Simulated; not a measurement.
# VN: the cost of one run

Program: an electronic-structure code. Level of theory: DFT PBE, scalar-relativistic, plane waves, PAW. These are calculated values, not measurements.

### 1 The structure to begin with

The structure is tetragonal, space group P4/nmm (No. 129). The conventional cell has a = 2.873 Å, b = 2.873 Å, c = 4.232 Å, α = 90.00°, β = 90.00°, γ = 90.00°. V (site symmetry 4mm) is surrounded by 6 N at 2.04 to 2.18 Å. Around N (site symmetry 4mm) lie 6 V at 2.04 to 2.18 Å.

Structure file:

```
CELL_PARAMETERS angstrom
2.87347 0.00000 0.00000
0.00000 2.87347 0.00000
0.00000 0.00000 4.23181
ATOMIC_POSITIONS crystal
V 0.50000 0.00000 0.78140
V 0.00000 0.50000 0.21860
N 0.50000 0.00000 0.26618
N 0.00000 0.50000 0.73382
```

At a tolerance of 0.05 Å it has space group P4/nmm (No. 129); it has 8.74 Å³/atom, an uncorrected energy of -0.98 eV/atom over the elements.

### 2 Static run: bands, density of states and charges

File input.yaml:

```yaml
crystal:
  lattice:
    - [2.8734663552, 0.0, 0.0]
    - [0.0, 2.8734663552, 0.0]
    - [0.0, 0.0, 4.2318070424]
  atoms:
    - { symbol: V, position: [0.5, 0.0, 0.7813953181] }
    - { symbol: V, position: [0.0, 0.5, 0.2186046819] }
    - { symbol: "N", position: [0.5, 0.0, 0.2661766547] }
    - { symbol: "N", position: [0.0, 0.5, 0.7338233453] }
basis:
  ecutwfc: 420
kpoints:
  mp_grid: { grid: [16, 16, 12] }
  band_path:
    path:
      - [[0.0, 0.0, 0.0], [0.0, 0.5, 0.0], [0.5, 0.5, 0.0], [0.0, 0.0, 0.0], [0.0, 0.0, 0.5], [0.0, 0.5, 0.5], [0.5, 0.5, 0.5], [0.0, 0.0, 0.5]]
      - [[0.0, 0.5, 0.0], [0.0, 0.5, 0.5]]
      - [[0.5, 0.5, 0.0], [0.5, 0.5, 0.5]]
    npoints: 14
hamiltonian:
  xc: pbe
scf:
  occupations: { method: gaussian, width: 0.1 }
  n_extra_bands: 10
output:
  forces: true
  stress: true
  eigenvalues: true
  populations: true
  dos: { projected: true, de: 0.02, nscf_kmesh: { grid: [20, 20, 15] } }
  bader: true
  write_density: true
  write_potential: true
  elf: true
  volumetric_format: npy
```

The run is started by

```console
dft run input.yaml --threads 1 --pin off --max-ram 2560MiB --backend cpu --events-out ev --progress --plain --runs-dir out
```

Q: Estimate wall time and peak memory on 1 thread of Intel Xeon at 2.50GHz (Skylake/Cascade Lake), shared host.

About 2.2 min, with a peak of 0.59 GiB.
